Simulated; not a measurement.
# Molecular dynamics of NbCrF₆

Input file:

```yaml
accuracy: low
crystal:
  lattice:
    - [5.651004, 0.0, 0.0]
    - [0.0, 5.651004, 0.0]
    - [0.0, 0.0, 8.62206]
  atoms:
    - { symbol: Nb, position: [0.0, 0.0, 0.0] }
    - { symbol: Cr, position: [0.0, 0.0, 0.5], spin: 1.5 }
    - { symbol: F, position: [0.244, 0.244, 0.0] }
    - { symbol: F, position: [0.256, 0.744, 0.5] }
    - { symbol: F, position: [0.256, 0.256, 0.5] }
    - { symbol: F, position: [0.744, 0.256, 0.5] }
    - { symbol: F, position: [0.0, 0.0, 0.216] }
    - { symbol: F, position: [0.0, 0.0, 0.784] }
    - { symbol: Nb, position: [0.5, 0.5, 0.5] }
    - { symbol: Cr, position: [0.5, 0.5, 0.0], spin: 1.5 }
    - { symbol: F, position: [0.744, 0.744, 0.5] }
    - { symbol: F, position: [0.756, 0.244, 0.0] }
    - { symbol: F, position: [0.756, 0.756, 0.0] }
    - { symbol: F, position: [0.244, 0.756, 0.0] }
    - { symbol: F, position: [0.5, 0.5, 0.716] }
    - { symbol: F, position: [0.5, 0.5, 0.284] }
magnetization:
  spin_polarized: true
basis:
  ecutwfc: 500.0
kpoints:
  mp_grid: { grid: [2, 2, 1] }
hamiltonian:
  xc: r2scan
scf:
  occupations: { method: fermi_dirac, width: 0.05 }
  lower_state_search: "off"
md:
  timestep: 3.0
  n_steps: 50
  ensemble: nvt_nose_hoover
  temperature: 500.0
  initial_velocities: maxwell_boltzmann
  seed: 317836
  nose_hoover: { tau: 50.0, chain_length: 3 }
```

Launched with:

```bash
$ dft run input.yaml --threads 2 --pin off --max-ram 5120MiB --backend cpu --events-out ev --progress --plain --runs-dir out
```

It starts from an unrelaxed structure (largest force component 1.78 eV/Å).

Output, in part (step lines):

```
md step     0: t =     0.00 fs  T =   500.0 K  F+E_penalty+E_count = -25622.86205770 eV  E_kin = 0.969450 eV  conserved = -25621.89260771 eV  (21 SCF iters)
md step     1: t =     3.00 fs  T =   475.3 K  F+E_penalty+E_count = -25622.81175277 eV  E_kin = 0.921520 eV  conserved = -25621.89027401 eV  (13 SCF iters)
md step     2: t =     6.00 fs  T =   518.2 K  F+E_penalty+E_count = -25622.89642023 eV  E_kin = 1.004689 eV  conserved = -25621.89204231 eV  (14 SCF iters)
md step     3: t =     9.00 fs  T =   611.4 K  F+E_penalty+E_count = -25623.08579220 eV  E_kin = 1.185398 eV  conserved = -25621.90060582 eV  (13 SCF iters)
md step     4: t =    12.00 fs  T =   691.4 K  F+E_penalty+E_count = -25623.25266852 eV  E_kin = 1.340510 eV  conserved = -25621.91022768 eV  (11 SCF iters)
md step     5: t =    15.00 fs  T =   690.8 K  F+E_penalty+E_count = -25623.25885798 eV  E_kin = 1.339488 eV  conserved = -25621.91165128 eV  (11 SCF iters)
md step     6: t =    18.00 fs  T =   595.5 K  F+E_penalty+E_count = -25623.07659302 eV  E_kin = 1.154551 eV  conserved = -25621.90564041 eV  (11 SCF iters)
md step     7: t =    21.00 fs  T =   449.0 K  F+E_penalty+E_count = -25622.79227548 eV  E_kin = 0.870582 eV  conserved = -25621.89675021 eV  (11 SCF iters)
md step     8: t =    24.00 fs  T =   318.1 K  F+E_penalty+E_count = -25622.53790342 eV  E_kin = 0.616785 eV  conserved = -25621.89021408 eV  (12 SCF iters)
md step     9: t =    27.00 fs  T =   253.0 K  F+E_penalty+E_count = -25622.41274199 eV  E_kin = 0.490534 eV  conserved = -25621.88812896 eV  (12 SCF iters)
md step    10: t =    30.00 fs  T =   270.9 K  F+E_penalty+E_count = -25622.45013132 eV  E_kin = 0.525293 eV  conserved = -25621.88956867 eV  (12 SCF iters)
md step    11: t =    33.00 fs  T =   359.9 K  F+E_penalty+E_count = -25622.62641923 eV  E_kin = 0.697851 eV  conserved = -25621.89382831 eV  (11 SCF iters)
md step    12: t =    36.00 fs  T =   484.6 K  F+E_penalty+E_count = -25622.87242687 eV  E_kin = 0.939601 eV  conserved = -25621.90042190 eV  (11 SCF iters)
md step    13: t =    39.00 fs  T =   592.2 K  F+E_penalty+E_count = -25623.08464304 eV  E_kin = 1.148268 eV  conserved = -25621.90731020 eV  (11 SCF iters)
md step    14: t =    42.00 fs  T =   629.8 K  F+E_penalty+E_count = -25623.15852312 eV  E_kin = 1.221076 eV  conserved = -25621.91091794 eV  (11 SCF iters)
md step    15: t =    45.00 fs  T =   572.2 K  F+E_penalty+E_count = -25623.04351365 eV  E_kin = 1.109469 eV  conserved = -25621.90815298 eV  (11 SCF iters)
md step    16: t =    48.00 fs  T =   446.8 K  F+E_penalty+E_count = -25622.79087280 eV  E_kin = 0.866330 eV  conserved = -25621.89826864 eV  (13 SCF iters)
md step    17: t =    51.00 fs  T =   322.3 K  F+E_penalty+E_count = -25622.54056606 eV  E_kin = 0.624826 eV  conserved = -25621.88968465 eV  (14 SCF iters)
md step    18: t =    54.00 fs  T =   257.0 K  F+E_penalty+E_count = -25622.41046654 eV  E_kin = 0.498239 eV  conserved = -25621.88776631 eV  (14 SCF iters)
md step    19: t =    57.00 fs  T =   271.3 K  F+E_penalty+E_count = -25622.43589158 eV  E_kin = 0.525960 eV  conserved = -25621.88890471 eV  (13 SCF iters)
md step    20: t =    60.00 fs  T =   357.6 K  F+E_penalty+E_count = -25622.59977109 eV  E_kin = 0.693277 eV  conserved = -25621.89200778 eV  (13 SCF iters)
md step    21: t =    63.00 fs  T =   489.5 K  F+E_penalty+E_count = -25622.85041136 eV  E_kin = 0.949061 eV  conserved = -25621.89819756 eV  (14 SCF iters)
md step    22: t =    66.00 fs  T =   618.2 K  F+E_penalty+E_count = -25623.09182932 eV  E_kin = 1.198589 eV  conserved = -25621.90651140 eV  (13 SCF iters)
md step    23: t =    69.00 fs  T =   682.7 K  F+E_penalty+E_count = -25623.20120617 eV  E_kin = 1.323700 eV  conserved = -25621.90994229 eV  (12 SCF iters)
md step    24: t =    72.00 fs  T =   651.7 K  F+E_penalty+E_count = -25623.11919171 eV  E_kin = 1.263626 eV  conserved = -25621.90641331 eV  (12 SCF iters)
md step    25: t =    75.00 fs  T =   545.5 K  F+E_penalty+E_count = -25622.89000097 eV  E_kin = 1.057704 eV  conserved = -25621.89891077 eV  (12 SCF iters)
md step    26: t =    78.00 fs  T =   418.8 K  F+E_penalty+E_count = -25622.62317693 eV  E_kin = 0.812075 eV  conserved = -25621.89111204 eV  (12 SCF iters)
md step    27: t =    81.00 fs  T =   331.2 K  F+E_penalty+E_count = -25622.43614653 eV  E_kin = 0.642095 eV  conserved = -25621.88640663 eV  (11 SCF iters)
md step    28: t =    84.00 fs  T =   321.2 K  F+E_penalty+E_count = -25622.40287250 eV  E_kin = 0.622759 eV  conserved = -25621.88592539 eV  (11 SCF iters)
md step    29: t =    87.00 fs  T =   396.2 K  F+E_penalty+E_count = -25622.53334848 eV  E_kin = 0.768255 eV  conserved = -25621.88906755 eV  (11 SCF iters)
md step    30: t =    90.00 fs  T =   534.0 K  F+E_penalty+E_count = -25622.77907035 eV  E_kin = 1.035313 eV  conserved = -25621.89480229 eV  (11 SCF iters)
md step    31: t =    93.00 fs  T =   688.4 K  F+E_penalty+E_count = -25623.04769970 eV  E_kin = 1.334776 eV  conserved = -25621.90182461 eV  (11 SCF iters)
md step    32: t =    96.00 fs  T =   800.1 K  F+E_penalty+E_count = -25623.22478613 eV  E_kin = 1.551399 eV  conserved = -25621.90778975 eV  (11 SCF iters)
md step    33: t =    99.00 fs  T =   816.8 K  F+E_penalty+E_count = -25623.21274997 eV  E_kin = 1.583740 eV  conserved = -25621.90928897 eV  (11 SCF iters)
md step    34: t =   102.00 fs  T =   722.7 K  F+E_penalty+E_count = -25622.98530333 eV  E_kin = 1.401158 eV  conserved = -25621.90383857 eV  (11 SCF iters)
md step    35: t =   105.00 fs  T =   559.0 K  F+E_penalty+E_count = -25622.62564368 eV  E_kin = 1.083863 eV  conserved = -25621.89188775 eV  (12 SCF iters)
md step    36: t =   108.00 fs  T =   412.0 K  F+E_penalty+E_count = -25622.30847604 eV  E_kin = 0.798831 eV  conserved = -25621.88282778 eV  (15 SCF iters)
md step    37: t =   111.00 fs  T =   345.4 K  F+E_penalty+E_count = -25622.16056853 eV  E_kin = 0.669730 eV  conserved = -25621.88350301 eV  (16 SCF iters)
md step    38: t =   114.00 fs  T =   363.4 K  F+E_penalty+E_count = -25622.17942276 eV  E_kin = 0.704681 eV  conserved = -25621.88769281 eV  (16 SCF iters)
md step    39: t =   117.00 fs  T =   436.5 K  F+E_penalty+E_count = -25622.30027913 eV  E_kin = 0.846307 eV  conserved = -25621.89184573 eV  (14 SCF iters)
md step    40: t =   120.00 fs  T =   528.1 K  F+E_penalty+E_count = -25622.44992525 eV  E_kin = 1.023996 eV  conserved = -25621.89512774 eV  (15 SCF iters)
md step    41: t =   123.00 fs  T =   605.8 K  F+E_penalty+E_count = -25622.56632968 eV  E_kin = 1.174547 eV  conserved = -25621.89759760 eV  (14 SCF iters)
md step    42: t =   126.00 fs  T =   640.0 K  F+E_penalty+E_count = -25622.59617377 eV  E_kin = 1.240802 eV  conserved = -25621.89958960 eV  (12 SCF iters)
md step    43: t =   129.00 fs  T =   612.6 K  F+E_penalty+E_count = -25622.50451489 eV  E_kin = 1.187826 eV  conserved = -25621.89686962 eV  (12 SCF iters)
md step    44: t =   132.00 fs  T =   534.9 K  F+E_penalty+E_count = -25622.31810824 eV  E_kin = 1.037098 eV  conserved = -25621.89193314 eV  (12 SCF iters)
md step    45: t =   135.00 fs  T =   439.9 K  F+E_penalty+E_count = -25622.10384514 eV  E_kin = 0.852894 eV  conserved = -25621.88698310 eV  (12 SCF iters)
md step    46: t =   138.00 fs  T =   365.5 K  F+E_penalty+E_count = -25621.93504256 eV  E_kin = 0.708658 eV  conserved = -25621.88325570 eV  (13 SCF iters)
md step    47: t =   141.00 fs  T =   342.5 K  F+E_penalty+E_count = -25621.86952209 eV  E_kin = 0.663986 eV  conserved = -25621.88142726 eV  (13 SCF iters)
md step    48: t =   144.00 fs  T =   387.3 K  F+E_penalty+E_count = -25621.93654570 eV  E_kin = 0.750850 eV  conserved = -25621.88201455 eV  (13 SCF iters)
md step    49: t =   147.00 fs  T =   496.4 K  F+E_penalty+E_count = -25622.12687535 eV  E_kin = 0.962527 eV  conserved = -25621.88565413 eV  (13 SCF iters)
md step    50: t =   150.00 fs  T =   640.9 K  F+E_penalty+E_count = -25622.38306986 eV  E_kin = 1.242557 eV  conserved = -25621.89243027 eV  (13 SCF iters)
```

The run went to its last step. The conserved energy stayed within 1.2 meV per atom of its start (net change 0.011 meV per atom), so the integration is sound. A run of 0.15 ps of so small a system gives no equilibrium averages. No Hubbard correction was used and the magnetic state wasn't searched. Limits of this set-up: coarse k mesh, low accuracy level.

Mean squared displacements from the first frame to the last, about the centre of mass: Nb 0.00 Å², Cr 0.01 Å², F 0.26 Å².

Last frame:

```xyz
16
Lattice="5.6510 0.0000 0.0000 0.0000 5.6510 0.0000 0.0000 0.0000 8.6221" Properties=species:S:1:pos:R:3
Nb 0.003 -0.011 0.051
Cr 0.057 -0.004 4.211
F 1.267 1.589 -0.392
F 1.238 4.021 3.872
F 1.619 1.257 4.760
F 4.608 1.495 4.292
F 0.531 0.365 1.891
F -0.318 -0.416 6.818
Nb 2.796 2.862 4.329
Cr 2.733 2.793 0.030
F 4.063 4.514 3.935
F 4.038 1.318 0.254
F 4.205 4.010 0.471
F 1.525 4.221 -0.103
F 3.232 3.398 6.162
F 2.478 2.458 2.385
```

Run time: 27 min on 2 threads of Arm Neoverse V1 (shared host), peak memory 1 GiB.
